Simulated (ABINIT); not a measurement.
# HfTeSe (P3m1) in ABINIT: relaxation of cell and atoms with LDA

Aim: the relaxation of cell and atoms of HfTeSe with LDA.

Program: ABINIT 10.8.3 (patched build). These are calculated values, not measurements. Logs are shortened: lines on timing, memory, paths and dates and some standing lists are left out, and cuts for length are marked. The log counts tension as positive stress, the text compression.

## Step 1: Starting point

The structure is trigonal, space group P3m1 (No. 156). The conventional cell has a = 3.884 Å, b = 3.884 Å, c = 6.770 Å, α = 90.00°, β = 90.00°, γ = 120.00°. Hf (site symmetry 3m) is surrounded by 3 Se at 2.67 Å and 3 Te at 2.89 Å. Te (site symmetry 3m) is surrounded by 3 Hf at 2.89 Å. Around Se (site symmetry 3m) lie 3 Hf at 2.67 Å.

The cell comes from a database or a generator and needn't be the stable form of this composition.

## Step 2: Relaxation of cell and atoms, LDA

run.abi reads:

```
# Pseudopotentials
pp_dirpath "./"
pseudos "Hf.LDA_PW-JTH.xml, Te.LDA_PW-JTH.xml, Se.LDA_PW-JTH.xml"

# Structure
acell 7.3397206661 7.3397206662 12.7926515173
rprim
     1.0000000000     0.0000000000     0.0000000000
    -0.5000000000     0.8660254038     0.0000000000
     0.0000000000     0.0000000000     1.0000000000
ntypat 3
znucl 72 52 34
natom 3
typat 1 2 3
xcart
     0.0000000000     0.0000000000    12.5593862159
     3.6698603334     2.1187948510     3.2073096252
    -0.0000000004     4.2375897026     9.8186070657
chkprim 0
chksymtnons 0
tolsym 1.0e-6

# Plane-wave basis
ecut 17.0
pawecutdg 34.0

# k points
kptopt 1
ngkpt 8 8 4
nshiftk 1
shiftk 0.0 0.0 0.0

# Exchange and correlation
ixc 7

# Bands and occupations
nband 16
occopt 3
tsmear 0.05 eV

# SCF cycle
nstep 100
tolvrs 1.0e-9

# Output
iomode 3
prtwf 0
prtden 0
prteig 0
prtebands 0
enunit 1

# Relaxation
ionmov 2
ntime 60
tolmxf 0.0001
optcell 2
dilatmx 1.08
ecutsm 0.5
```

Potentials or basis: JTH PAW LDA v2.0.

Run with:

```sh
> abinit run.abi > log 2>&1
```

run.abo:

```text
.Version 10.8.3 of ABINIT
 Symmetries : space group P3 m 1 (#156); Bravais hP (primitive hexag.)
================================================================================
 Values of the parameters that define the memory need of the present run
     intxc =       0    ionmov =       2      iscf =      17    lmnmax =      18
     lnmax =       6     mgfft =      54  mpssoang =       3    mqgrid =    3627
     natom =       3  nloc_mem =       2    nspden =       1   nspinor =       1
    nsppol =       1      nsym =       6    n1xccc =       1    ntypat =       3
    occopt =       3   xclevel =       1
       mpw =        2540          nfft =       48600          nkpt =          35
 PAW method is used; the additional fine FFT grid is defined by:
   mgfftf=        75    nfftf =    151875
================================================================================
================================================================================

--------------------------------------------------------------------------------
------------- Echo of variables that govern the present computation ------------
--------------------------------------------------------------------------------
 -outvars: echo values of preprocessed input variables --------
            acell      7.3397206661E+00  7.3397206662E+00  1.2792651517E+01 Bohr
              amu      1.78490000E+02  1.27600000E+02  7.89600000E+01
          chkprim           0
      chksymtnons           0
          dilatmx      1.08000000E+00
             ecut      1.70000000E+01 Hartree
           ecutsm      5.00000000E-01 Hartree
           enunit           1
           ionmov           2
              ixc           7
         kptrlatt        8    0    0      0    8    0      0    0    4
          kptrlen      5.11706061E+01
            natom           3
            nband          16
            ngfft          30      30      54
          ngfftdg          45      45      75
             nkpt          35
            nstep         100
             nsym           6
            ntime          60
           ntypat           3
           occopt           3
          optcell           2
        pawecutdg      3.40000000E+01 Hartree
           prtden           0
        prtebands           0
           prteig           0
            prtwf           0
            rprim      1.0000000000E+00  0.0000000000E+00  0.0000000000E+00
                      -5.0000000000E-01  8.6602540380E-01  0.0000000000E+00
                       0.0000000000E+00  0.0000000000E+00  1.0000000000E+00
          spgroup         156
           tolmxf      1.00000000E-04
           tolsym      1.00000000E-06
           tolvrs      1.00000000E-09
           tsmear      1.83746611E-03 Hartree
            typat      1  2  3
           useylm           1
           xangst      0.0000000000E+00  0.0000000000E+00  6.6461409639E+00
                       1.9420064541E+00  1.1212179491E+00  1.6972351608E+00
                      -1.7639195803E-11  2.2424358982E+00  5.1957830985E+00
            xcart      0.0000000000E+00  0.0000000000E+00  1.2559386216E+01
                       3.6698603330E+00  2.1187948512E+00  3.2073096252E+00
                      -3.3333249150E-11  4.2375897025E+00  9.8186070657E+00
             xred      0.0000000000E+00  0.0000000000E+00  9.8176568000E-01
                       6.6666666667E-01  3.3333333333E-01  2.5071500000E-01
                       3.3333333333E-01  6.6666666667E-01  7.6751931001E-01
            znucl       72.00000   52.00000   34.00000

================================================================================

 chkinp: Checking input parameters for consistency.

================================================================================
== DATASET  1 ==================================================================

--- !DatasetInfo
iteration_state: {dtset: 1, }
dimensions: {natom: 3, nkpt: 35, mband: 16, nsppol: 1, nspinor: 1, nspden: 1, mpw: 2540, }
cutoff_energies: {ecut:  17.0, pawecutdg:  34.0, }
electrons: {nelect:   2.40000000E+01, charge:   0.00000000E+00, occopt:   3.00000000E+00, tsmear:   1.83746611E-03, }
meta: {optdriver: 0, ionmov: 2, optcell: 2, iscf: 17, paral_kgb: 0, }
...

 Exchange-correlation functional for the present dataset will be:
  LDA: Perdew-Wang 92 LSD fit to Ceperley-Alder data - ixc=7
  J.P.Perdew and Y.Wang, PRB 45, 13244 (1992)

 Real(R)+Recip(G) space primitive vectors, cartesian coordinates (Bohr,Bohr^-1):
 R(1)=  7.3397207  0.0000000  0.0000000  G(1)=  0.1362450  0.0786611  0.0000000
 R(2)= -3.6698603  6.3563846  0.0000000  G(2)=  0.0000000  0.1573221  0.0000000
 R(3)=  0.0000000  0.0000000 12.7926515  G(3)=  0.0000000  0.0000000  0.0781699
[... 36 lines left out ...]
 Compensation charge density is not taken into account in XC energy/potential

   5.54893091E+03                                ecore*ucvol(ha*bohr**3)
--------------------------------------------------------------------------------

================================================================================

=== [ionmov= 2] Broyden-Fletcher-Goldfarb-Shanno method (forces)
================================================================================

--- Iteration: ( 1/60) Internal Cycle: (1/1)
--------------------------------------------------------------------------------

---SELF-CONSISTENT-FIELD CONVERGENCE--------------------------------------------
[... 1488 lines left out ...]
 Difference of energy with previous step (new-old):
           Absolute (Ha)=-4.93127E-07
           Relative     =-7.19872E-09

 At Broyd/MD step  14, gradients are converged :
  max grad (force/stress) = 3.0628E-05 < tolmxf= 1.0000E-04 ha/bohr (free atoms)

================================================================================

 ----iterations are completed or convergence reached----

 Mean square residual over all n,k,spin=   27.976E-11; max=  14.442E-08
 reduced coordinates (array xred) for    3 atoms
      -0.000000000000      0.000000000000      0.980617838722
       0.666666666667      0.333333333333      0.273942283888
       0.333333333333      0.666666666667      0.745439867399
 rms dE/dt=  1.7244E-04; max dE/dt=  4.1890E-04; dE/dt below (all hartree)
    1       0.000000000000     -0.000000000000     -0.000262704556
    2       0.000000000000     -0.000000000000      0.000418900747
    3       0.000000000000      0.000000000000      0.000152066569

 cartesian coordinates (angstrom) at end:
    1     -0.00000000000000     0.00000000000000     6.19193908383724
    2      1.87340799122595     1.08161260807538     1.72976042994695
    3     -0.00000000001702     2.16322521615076     4.70694909610736

 cartesian forces (hartree/bohr) at end:
    1      0.00000000000000     0.00000000000000     0.00003062757993
    2     -0.00000000000000     0.00000000000000    -0.00002649492022
    3      0.00000000000000    -0.00000000000000    -0.00000413265971
 frms,max,avg= 1.3569198E-05 3.0627580E-05   0.000E+00  0.000E+00 -8.611E-06 h/b

 cartesian forces (eV/Angstrom) at end:
    1      0.00000000000000     0.00000000000000     0.00157493348311
    2     -0.00000000000000     0.00000000000000    -0.00136242357643
    3      0.00000000000000    -0.00000000000000    -0.00021250990668
 frms,max,avg= 6.9775624E-04 1.5749335E-03   0.000E+00  0.000E+00 -4.428E-04 e/A
 length scales=  7.080456051040  7.080456051232 11.932343666113 bohr
              =  3.746815982469  3.746815982570  6.314324336486 angstroms
 Fermi (or HOMO) energy (eV) =  -3.37940   Average Vxc (eV)= -10.38373
 Eigenvalues (   eV  ) for nkpt=  35  k points:
 kpt#   1, nband= 16, wtk=  0.00391, kpt=  0.0000  0.0000  0.0000 (reduced coord)
 -66.02639  -34.67307  -34.62937  -34.62937  -17.25456  -14.88146   -9.19591   -6.17847
  -6.17847   -3.59564   -2.84160   -2.84160   -2.30780   -2.30780   -2.22497    0.29586
 prteigrs : prtvol=0 or 1, do not print more k-points.

--- !EnergyTerms
iteration_state     : {dtset: 1, itime: 14, icycle: 1, }
comment             : Components of total free energy in Hartree
kinetic             :  1.12966728500227E+01
hartree             :  1.52152851980354E+01
xc                  : -1.94093934979550E+01
Ewald energy        : -4.74064245817904E+01
psp_core            :  1.07110111024213E+01
local_psp           : -2.09830389691706E+01
PAW spherical_terms : -1.79258866224231E+01
internal            : -6.85017745208598E+01
'-kT*entropy'       : -2.39910758369852E-04
total_energy        : -6.85020144316182E+01
total_energy_eV     : -1.86403477332653E+03
...

--- !EnergyTermsDC
iteration_state     : {dtset: 1, itime: 14, icycle: 1, }
comment             : '"Double-counting" decomposition of free energy'
band_energy         : -1.75764049171824E+01
Ewald energy        : -4.74064245817904E+01
psp_core            :  1.07110111024213E+01
xc_dc               : -2.38970946978064E+01
PAW spherical_terms :  9.66713793817831E+00
internal            : -6.85017751561795E+01
'-kT*entropy'       : -2.39910758369852E-04
total_energy_dc     : -6.85020150669379E+01
total_energy_dc_eV  : -1.86403479061446E+03
...

--- !EnergyTermsWithPAWCore
iteration_state     : {dtset: 1, itime: 14, icycle: 1, }
comment             : 'Components of total free energy, including PAW core contributions'
Total energy        : -2.42855485519839E+04
Total energy DC     : -2.42855485526192E+04
Total energy (eV)   : -6.60843441843558E+05
Total energy DC (eV): -6.60843441860846E+05
...

 rms coord change=  1.0689E-02   atom, delta coord (reduced):
     1       -0.000000000000      0.000000000000     -0.001147841279
     2        0.000000000000      0.000000000000      0.023227283885
     3        0.000000000000      0.000000000000     -0.022079442606

 Cartesian components of stress tensor (hartree/bohr^3)
  sigma(1 1)=  2.34983480E-07  sigma(3 2)=  0.00000000E+00
  sigma(2 2)=  2.34982174E-07  sigma(3 1)=  0.00000000E+00
  sigma(3 3)=  4.30490716E-08  sigma(2 1)=  1.62633913E-13

-Cartesian components of stress tensor (GPa)         [Pressure= -5.0311E-03 GPa]
- sigma(1 1)=  6.91345267E-03  sigma(3 2)=  0.00000000E+00
- sigma(2 2)=  6.91341423E-03  sigma(3 1)=  0.00000000E+00
- sigma(3 3)=  1.26654741E-03  sigma(2 1)=  4.78485493E-09

== END DATASET(S) ==============================================================
================================================================================

 -outvars: echo values of variables after computation  --------
            acell      7.0804560510E+00  7.0804560512E+00  1.1932343666E+01 Bohr
           etotal     -6.8502015067E+01
            fcart      0.0000000000E+00  0.0000000000E+00  3.0627579935E-05
                      -1.5211705030E-28  2.6347445981E-28 -2.6494920223E-05
                       1.5211705030E-28 -2.6347445981E-28 -4.1326597114E-06
            rprim      1.0000000000E+00  0.0000000000E+00  0.0000000000E+00
                      -4.9999999999E-01  8.6602540379E-01  0.0000000000E+00
                       0.0000000000E+00  0.0000000000E+00  1.0000000000E+00
           strten      2.3498348007E-07  2.3498217366E-07  4.3049071623E-08
                       0.0000000000E+00  0.0000000000E+00  1.6263391336E-13
           xangst     -2.9846451834E-27  2.6648479179E-27  6.1919390838E+00
                       1.8734079912E+00  1.0816126081E+00  1.7297604299E+00
                      -1.7015905152E-11  2.1632252162E+00  4.7069490961E+00
             xred     -3.8595290707E-28  8.2125765977E-28  9.8061783872E-01
                       6.6666666667E-01  3.3333333333E-01  2.7394228389E-01
                       3.3333333333E-01  6.6666666667E-01  7.4543986740E-01
 Calculation completed.
```

It took 8.2 min on 1 thread of Arm Neoverse V2, shared host; peak memory 0.16 GiB.

Results:

```
Free energy                                           : -1864.0348 eV
Relaxed volume                                        : 25.59 Å³/atom
Relaxed cell                                          : a = 3.747 Å, b = 3.747 Å, c = 6.314 Å, α = 90.00°, β = 90.00°, γ = 120.00°
Space group after relaxing (to 0.05 Å)                : P3m1 (No. 156)
Energy gained by relaxing                             : 41.8 meV/atom
Ionic steps                                           : 14
Pressure after relaxing                               : 0.0 GPa
Band gap on the k mesh                                : none (metal or under the smearing width)
Valence electrons inside the program's atomic spheres : Hf 9.47; Te 3.21; Se 4.04
```

Step by step:
```csv
step,energy change (eV),largest force (eV/Å),pressure (GPa),volume (Å³)
1,0.0000,0.2739,-3.92,88.44
2,-0.0251,0.1303,-3.10,87.39
3,-0.0659,0.4504,0.18,83.56
4,-0.0698,0.3967,0.04,83.52
5,-0.0911,0.1832,-0.42,81.88
6,-0.0924,0.1527,-0.31,81.61
7,-0.0988,0.1590,0.17,80.05
8,-0.1011,0.2312,0.16,79.70
9,-0.1079,0.4171,-0.02,78.84
10,-0.1146,0.4817,-0.15,77.84
11,-0.1205,0.3671,-0.22,77.03
12,-0.1245,0.1232,-0.22,76.87
13,-0.1253,0.0063,-0.06,76.83
14,-0.1253,0.0016,-0.01,76.77
```

Final structure:
```xyz
3
Lattice="3.7468 0.0000 0.0000 -1.8734 3.2448 0.0000 0.0000 0.0000 6.3143" Properties=species:S:1:pos:R:3 pbc="T T T"
Hf    0.0000    0.0000    6.1919
Te    1.8734    1.0816    1.7298
Se    0.0000    2.1632    4.7069
```
